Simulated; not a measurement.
# Si₃GeH₁₀: single points with varied inputs, part 2 of 2

Gaussian basis; the settings change from run to run.

### 7 LC-wPBE/ANO-RCC-VTZP

Set apart from the defaults: atoms shaken by 0.08 Å.

File in.yaml:

```yaml
crystal:
  periodic: [false, false, false]
  atoms:
    - {symbol: Si, position_ang: [-1.459818, 1.452033, -0.598920]}
    - {symbol: Ge, position_ang: [-0.338639, -0.162890, 0.621026]}
    - {symbol: Si, position_ang: [1.613721, 0.679716, 1.299222]}
    - {symbol: Si, position_ang: [0.097426, -2.067167, -0.930265]}
    - {symbol: H, position_ang: [-2.910846, 1.024813, -1.240484]}
    - {symbol: H, position_ang: [-1.681340, 2.733671, 0.254321]}
    - {symbol: H, position_ang: [-0.575026, 2.116433, -1.608204]}
    - {symbol: H, position_ang: [-1.095050, -0.537345, 1.624027]}
    - {symbol: H, position_ang: [2.623111, 0.856045, 0.252572]}
    - {symbol: H, position_ang: [1.529595, 1.839214, 2.212667]}
    - {symbol: H, position_ang: [2.391666, -0.511965, 2.181590]}
    - {symbol: H, position_ang: [0.734677, -3.193584, -0.241683]}
    - {symbol: H, position_ang: [0.887486, -1.524956, -2.037904]}
    - {symbol: H, position_ang: [-1.295582, -2.777167, -1.612140]}
basis:
  gaussian: {orbitals: ANO-RCC-VTZP}
hamiltonian: {xc: {name: LC-wPBE}}
output: {forces: true}
```

The run is started by

```
> dft run in.yaml --threads 4 --pin off --events-out ev --progress --plain --max-ram 11315MiB
```

What it wrote, cut to the lines that bear on the results:

```text
Functional definition: LC-wPBE
  name "LC-wPBE"
  cite "Vydrov & Scuseria, J. Chem. Phys. 125, 234109 (2006) doi:10.1063/1.2409292"
  cite "Heyd & Scuseria, J. Chem. Phys. 120, 7274 (2004) doi:10.1063/1.1668634"
  cite "Ernzerhof & Perdew, J. Chem. Phys. 109, 3313 (1998) doi:10.1063/1.476928"
  cite "Perdew, Burke & Ernzerhof, Phys. Rev. Lett. 77, 3865 (1996) doi:10.1103/PhysRevLett.77.3865"
  parent pbe
[...]
2068 factors; their error is unknown
790 factors; integrals over basis functions are off by at most 8.2e-5 eV
[...]
mean field -80943.39711790 eV, -2974.6149786778 hartree, gradient 3.3e-5 eV, S^2 0.000000; 0 other end points of the search recorded, 0 dependent functions left out
[...]
reference -80943.39711792 eV, -2974.6149786783 hartree; 42, 42 occupied and 243, 243 virtual orbitals, 2068 factors
Total energy: -80943.39711792 eV, -2974.6149786783 hartree
Relativity: scalar
[...]
Atom 4 at    -2.910846     1.024813    -1.240484 Å, force     1.980251     0.456091     0.800744 eV/Å
Atom 5 at    -1.681340     2.733671     0.254321 Å, force    -0.114216    -1.096519    -0.260773 eV/Å
Atom 6 at    -0.575026     2.116433    -1.608204 Å, force    -0.136761    -0.582649    -0.171201 eV/Å
Atom 7 at    -1.095050    -0.537345     1.624027 Å, force    -3.305185    -1.724584     4.506060 eV/Å
Atom 8 at     2.623111     0.856045     0.252572 Å, force    -0.064514     0.364039    -0.422445 eV/Å
Atom 9 at     1.529595     1.839214     2.212667 Å, force    -0.097881     0.135190    -0.145711 eV/Å
Atom 10 at     2.391666    -0.511965     2.181590 Å, force    -1.224903     1.560783    -1.040224 eV/Å
Atom 11 at     0.734677    -3.193584    -0.241683 Å, force     0.331469    -0.075404     0.112278 eV/Å
Atom 12 at     0.887486    -1.524956    -2.037904 Å, force     0.265480    -0.018701    -0.191828 eV/Å
Atom 13 at    -1.295582    -2.777167    -1.612140 Å, force     1.990235     1.300036     1.087694 eV/Å
Dipole moment:    -0.001286    -0.032124     0.053453 e Å
```

It took 25 s on 4 threads of Arm Neoverse V1, shared host; peak memory 1.3 GiB.

Largest force 6.011 eV/Å, dipole 0.30 D.

### 8 r2SCANh/def2-TZVP

Options: charge -1, multiplicity 2, restricted open-shell orbitals, density fitting with def2-universal-jkfit, D3(BJ) dispersion, the search for lower states set to full.

File in.yaml:

```yaml
crystal:
  periodic: [false, false, false]
  atoms:
    - {symbol: Si, position_ang: [-1.530635, 1.529293, -0.618434]}
    - {symbol: Ge, position_ang: [-0.371656, -0.212089, 0.513890]}
    - {symbol: Si, position_ang: [1.703817, 0.600410, 1.344520]}
    - {symbol: Si, position_ang: [0.003777, -2.034211, -0.968218]}
    - {symbol: H, position_ang: [-2.833025, 1.038757, -1.142381]}
    - {symbol: H, position_ang: [-1.780654, 2.673909, 0.297385]}
    - {symbol: H, position_ang: [-0.704317, 2.003195, -1.760597]}
    - {symbol: H, position_ang: [-1.230811, -0.698355, 1.699682]}
    - {symbol: H, position_ang: [2.535166, 1.070843, 0.204575]}
    - {symbol: H, position_ang: [1.486112, 1.737478, 2.277810]}
    - {symbol: H, position_ang: [2.439855, -0.475470, 2.060107]}
    - {symbol: H, position_ang: [0.733869, -3.129915, -0.276981]}
    - {symbol: H, position_ang: [0.821726, -1.567564, -2.119370]}
    - {symbol: H, position_ang: [-1.286223, -2.565382, -1.483089]}
basis:
  gaussian: {orbitals: def2-TZVP, fitting: {mean_field: def2-universal-jkfit}}
total_charge: -1
magnetization: {spin_polarized: false, initial_magnetization: 1}
hamiltonian: {xc: {name: r2SCANh}, dispersion: d3bj}
scf: {lower_state_search: full}
output: {forces: true}
```

The command is unchanged.

What it wrote, cut to the lines that bear on the results:

```text
Warning: the engine holds no damping parameters fitted to this dispersion correction and functional, so the run takes those fitted to r2scanh beside the three-body term, which d3bj leaves out (hamiltonian.dispersion, under Limitations)
Functional definition: r2SCANh
  name "r2SCANh"
  cite "Bursch, Neugebauer, Ehlert & Grimme, J. Chem. Phys. 156, 134105 (2022) doi:10.1063/5.0086040"
  cite "Furness, Kaplan, Ning, Perdew & Sun, J. Phys. Chem. Lett. 11, 8208 (2020) doi:10.1021/acs.jpclett.0c02405"
  cite "Furness, Kaplan, Ning, Perdew & Sun, J. Phys. Chem. Lett. 11, 9248 (2020) doi:10.1021/acs.jpclett.0c03077"
  parent r2scan
[...]
830 factors; integrals over basis functions are off by at most 6.2e-1 eV
[...]
mean field -80310.90843546 eV, -2951.3714483141 hartree, gradient 1.0e-5 eV, S^2 0.750000; 17 other end points of the search recorded, 0 dependent functions left out
[...]
reference -80310.90845627 eV, -2951.3714490789 hartree; 43, 42 occupied and 176, 177 virtual orbitals, 830 factors
[...]
Atom 3 at     0.003777    -2.034211    -0.968218 Å, force    -0.192475    -0.708811    -0.031635 eV/Å
Atom 4 at    -2.833025     1.038757    -1.142381 Å, force    -0.108332     0.167540    -0.132327 eV/Å
Atom 5 at    -1.780654     2.673909     0.297385 Å, force    -0.093250     0.178334    -0.111505 eV/Å
Atom 6 at    -0.704317     2.003195    -1.760597 Å, force     0.102204    -0.040952    -0.030439 eV/Å
Atom 7 at    -1.230811    -0.698355     1.699682 Å, force    -0.032862    -0.019477     0.044815 eV/Å
Atom 8 at     2.535166     1.070843     0.204575 Å, force    -0.031518    -0.002325    -0.111759 eV/Å
Atom 9 at     1.486112     1.737478     2.277810 Å, force     0.206321     0.097563     0.067406 eV/Å
Atom 10 at     2.439855    -0.475470     2.060107 Å, force     0.217207     0.072018     0.064902 eV/Å
Atom 11 at     0.733869    -3.129915    -0.276981 Å, force     0.055471    -0.167627    -0.144306 eV/Å
Atom 12 at     0.821726    -1.567564    -2.119370 Å, force     0.037470     0.106857    -0.016260 eV/Å
Atom 13 at    -1.286223    -2.565382    -1.483089 Å, force     0.037008    -0.170597    -0.167030 eV/Å
Dipole moment:    -0.087949    -0.049922     0.115050 e Å
```

Wall time 2.4 min (4 threads of Arm Neoverse V1, shared host); peak memory 1.1 GiB.

Largest force 0.747 eV/Å.

### 9 BLYP/def2-SVPD

Set apart from the defaults: unrestricted orbitals, coordinates scaled by 1.12.

File in.yaml:

```yaml
crystal:
  periodic: [false, false, false]
  atoms:
    - {symbol: Si, position_ang: [-1.714312, 1.712808, -0.692646]}
    - {symbol: Ge, position_ang: [-0.416255, -0.237539, 0.575556]}
    - {symbol: Si, position_ang: [1.908275, 0.672459, 1.505862]}
    - {symbol: Si, position_ang: [0.004230, -2.278316, -1.084404]}
    - {symbol: H, position_ang: [-3.172988, 1.163408, -1.279467]}
    - {symbol: H, position_ang: [-1.994332, 2.994778, 0.333071]}
    - {symbol: H, position_ang: [-0.788835, 2.243578, -1.971869]}
    - {symbol: H, position_ang: [-1.378509, -0.782158, 1.903644]}
    - {symbol: H, position_ang: [2.839386, 1.199345, 0.229125]}
    - {symbol: H, position_ang: [1.664445, 1.945976, 2.551147]}
    - {symbol: H, position_ang: [2.732637, -0.532526, 2.307320]}
    - {symbol: H, position_ang: [0.821933, -3.505505, -0.310218]}
    - {symbol: H, position_ang: [0.920333, -1.755671, -2.373695]}
    - {symbol: H, position_ang: [-1.440570, -2.873227, -1.661060]}
basis:
  gaussian: {orbitals: def2-SVPD}
magnetization: {spin_polarized: true, initial_magnetization: 0}
hamiltonian: {xc: {name: BLYP}}
output: {forces: true}
```

Launched as before.

What it wrote, cut to the lines that bear on the results:

```text
Functional definition: BLYP
  name "BLYP"
  cite "Becke, Phys. Rev. A 38, 3098 (1988) doi:10.1103/PhysRevA.38.3098"
  cite "Lee, Yang & Parr, Phys. Rev. B 37, 785 (1988) doi:10.1103/PhysRevB.37.785"
[...]
1733 factors; their error is unknown
[...]
mean field -80297.55023449 eV, -2950.8805434833 hartree, gradient 5.4e-5 eV, S^2 0.000000; 0 other end points of the search recorded, 0 dependent functions left out
[...]
reference -80297.55076960 eV, -2950.8805631480 hartree; 42, 42 occupied and 148, 148 virtual orbitals, 1733 factors
Total energy: -80297.55076960 eV, -2950.8805631480 hartree
Atom 0 at    -1.714312     1.712808    -0.692646 Å, force    -0.302258     0.487209    -0.329257 eV/Å
Atom 1 at    -0.416255    -0.237539     0.575556 Å, force    -0.171018    -0.096201     0.234682 eV/Å
Atom 2 at     1.908275     0.672459     1.505862 Å, force     0.584545     0.232035     0.206999 eV/Å
[...]
Atom 4 at    -3.172988     1.163408    -1.279467 Å, force     1.691628     0.653347     0.676717 eV/Å
Atom 5 at    -1.994332     2.994778     0.333071 Å, force     0.316705    -1.481816    -1.204226 eV/Å
Atom 6 at    -0.788835     2.243578    -1.971869 Å, force    -1.094264    -0.605783     1.487528 eV/Å
Atom 7 at    -1.378509    -0.782158     1.903644 Å, force     0.909625     0.514422    -1.255558 eV/Å
Atom 8 at     2.839386     1.199345     0.229125 Å, force    -1.071367    -0.609592     1.502329 eV/Å
Atom 9 at     1.664445     1.945976     2.551147 Å, force     0.299430    -1.479374    -1.211586 eV/Å
Atom 10 at     2.732637    -0.532526     2.307320 Å, force    -0.946503     1.410894    -0.927269 eV/Å
Atom 11 at     0.821933    -3.505505    -0.310218 Å, force    -0.951574     1.416511    -0.913450 eV/Å
Atom 12 at     0.920333    -1.755671    -2.373695 Å, force    -1.069381    -0.627913     1.496534 eV/Å
Atom 13 at    -1.440570    -2.873227    -1.661060 Å, force     1.687143     0.679484     0.661804 eV/Å
Dipole moment:    -0.003352    -0.001943     0.004548 e Å
```

Wall time 7.5 s (4 threads of Arm Neoverse V1, shared host); peak memory 0.34 GiB.

Largest force 1.944 eV/Å, dipole 0.03 D, ⟨S²⟩ 0.000.

### 10 PBE/def2-TZVPP

Set apart from the defaults: charge +1, multiplicity 2, D4 dispersion.

File in.yaml:

```yaml
crystal:
  periodic: [false, false, false]
  atoms:
    - {symbol: Si, position_ang: [-1.530635, 1.529293, -0.618434]}
    - {symbol: Ge, position_ang: [-0.371656, -0.212089, 0.513890]}
    - {symbol: Si, position_ang: [1.703817, 0.600410, 1.344520]}
    - {symbol: Si, position_ang: [0.003777, -2.034211, -0.968218]}
    - {symbol: H, position_ang: [-2.833025, 1.038757, -1.142381]}
    - {symbol: H, position_ang: [-1.780654, 2.673909, 0.297385]}
    - {symbol: H, position_ang: [-0.704317, 2.003195, -1.760597]}
    - {symbol: H, position_ang: [-1.230811, -0.698355, 1.699682]}
    - {symbol: H, position_ang: [2.535166, 1.070843, 0.204575]}
    - {symbol: H, position_ang: [1.486112, 1.737478, 2.277810]}
    - {symbol: H, position_ang: [2.439855, -0.475470, 2.060107]}
    - {symbol: H, position_ang: [0.733869, -3.129915, -0.276981]}
    - {symbol: H, position_ang: [0.821726, -1.567564, -2.119370]}
    - {symbol: H, position_ang: [-1.286223, -2.565382, -1.483089]}
basis:
  gaussian: {orbitals: def2-TZVPP}
total_charge: 1
magnetization: {spin_polarized: true, initial_magnetization: 1}
hamiltonian: {xc: {name: PBE}, dispersion: d4}
```

Launched as before.

What it wrote, cut to the lines that bear on the results:

```text
Functional definition: PBE
  name "PBE"
  cite "Perdew, Burke & Ernzerhof, Phys. Rev. Lett. 77, 3865 (1996) doi:10.1103/PhysRevLett.77.3865"
  parent pbe
[...]
1812 factors; their error is unknown
[...]
mean field -80284.14906137 eV, -2950.3880594546 hartree, gradient 3.0e-6 eV, S^2 0.752795; 16 other end points of the search recorded, 0 dependent functions left out
reference -80284.14912554 eV, -2950.3880618127 hartree; 42, 41 occupied and 272, 273 virtual orbitals, 1812 factors
Total energy: -80284.47050830 eV, -2950.3998724113 hartree
```

It took 75 s on 4 threads of Arm Neoverse V1, shared host; peak memory 1.4 GiB.

⟨S²⟩ 0.753.

### 11 All runs side by side

```csv
level,charge,multiplicity,geometry,functions,energy (eV),time
revPBE0/pcseg-2,0,1,relaxed,285,-80308.133,6.5 s
CAM-B3LYP/aug-cc-pVTZ,-1,2,relaxed,439,-80830.807,5.2 min
B2PLYP/STO-3G,0,3,relaxed,55,-79358.805,5.5 s
r2SCAN/def2-TZVPP,0,1,scaled,314,-80311.912,8 s
wB97/def2-SVP,0,1,shaken,136,-80302.565,21 s
LC-wPBE/ANO-RCC-VTZP,0,1,shaken,285,-80943.397,25 s
r2SCANh/def2-TZVP,-1,2,relaxed,219,-80311.033,2.4 min
BLYP/def2-SVPD,0,1,scaled,190,-80297.551,7.5 s
PBE/def2-TZVPP,1,2,relaxed,314,-80284.471,75 s
```

### 12 Outcome

The summary covers parts 1 to 2.

| quantity | value |
| --- | --- |
| runs | 9 |
| quickest | B2PLYP/STO-3G, 5.5 s |
| slowest | CAM-B3LYP/aug-cc-pVTZ, 5.2 min |

The runs differ in state or geometry as well as level, so their energies can't be set against each other. Run time spans a factor of 57, from B2PLYP/STO-3G to CAM-B3LYP/aug-cc-pVTZ. The jobs differ in tasks and options as well as level.
